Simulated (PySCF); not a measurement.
# LiI: a composite coupled-cluster curve

What constants does extrapolated CCSD(T) give for LiI, and what does each step add?

Program: PySCF 2.14.0. Level of theory: CCSD(T) on RHF, scalar-relativistic core potentials. These are calculated values, not measurements.

1 further run of the same task is left out (set aside as unsound or not needed).

## (1) Set-up

| Property | Result |
| --- | --- |
| molecule | LiI |
| state | singlet, unpaired electrons none |
| smaller basis | Li cc-pVTZ, I cc-pVTZ-PP with ECP28 |
| larger basis | Li cc-pVQZ, I cc-pVQZ-PP with ECP28 |
| frozen core orbitals | 10 |
| extrapolation | correlation as n⁻³ (n = 3, 4), Hartree–Fock as (n+1)·exp(−9√n) |
| corrections | core–valence correlation |
| distances (Å) | 2.1161, 2.2123, 2.3085, 2.4047, 2.5009, 2.6211, 2.7414 |
| masses (u) | 7.0160, 126.9045 |
| dissociation limit | Li + I |

Command:

```
> OMP_NUM_THREADS=4 python comp.py task.json out
```

## (2) The runs

Q: Predict the outcome of this session. Wanted: for each run, Re; ωe; ωexe; αe; De.

The runs gave:

```tsv
level	Re (Å)	ωe (cm⁻¹)	ωexe (cm⁻¹)	αe (cm⁻¹)	De (eV)
CCSD(T)/cc-pVTZ(-PP)	2.4237	491.5	2.67	0.00383	3.677
CCSD(T)/cc-pVQZ(-PP)	2.4199	491.4	2.75	0.00389	3.807
HF/CBS	2.4200	491.5	2.77	0.00390	2.808
MP2/CBS	2.4191	492.4	2.79	0.00392	3.910
CCSD/CBS	2.4154	494.1	2.79	0.00392	3.821
CCSD(T)/CBS	2.4180	492.1	2.79	0.00393	3.902
CCSD(T)/CBS+CV	2.3976	499.5	2.86	0.00401	3.955
```

Differences from the measured constants:

```tsv
level	Re (mÅ)	ωe (%)
CCSD(T)/cc-pVTZ(-PP)	+32	-1.3
CCSD(T)/cc-pVQZ(-PP)	+28	-1.4
HF/CBS	+28	-1.3
MP2/CBS	+27	-1.1
CCSD/CBS	+23	-0.8
CCSD(T)/CBS	+26	-1.2
CCSD(T)/CBS+CV	+6	+0.3
```

**Reading.** The last step gives Re = 2.3976 Å, ωe = 499.5 cm⁻¹ and De = 3.955 eV; the smaller basis alone is off from it by +26.1 mÅ and -0.28 eV. Near the minimum the mean field binds by 2.81 eV and correlation adds 1.09 eV of binding. Measured (Huber and Herzberg, Constants of Diatomic Molecules, 1979): Re = 2.391924 Å, ωe = 498.16 cm⁻¹, so the last step misses by +5.7 mÅ and +1.4 cm⁻¹. T1 is 0.007. Spin–orbit coupling and excitations beyond (T) are left out.

**Sources of the measured values.**

From Huber and Herzberg, Constants of Diatomic Molecules, 1979, for the gas: bond length Re 2.39192 Å; harmonic wavenumber ωe 498.16 cm⁻¹.
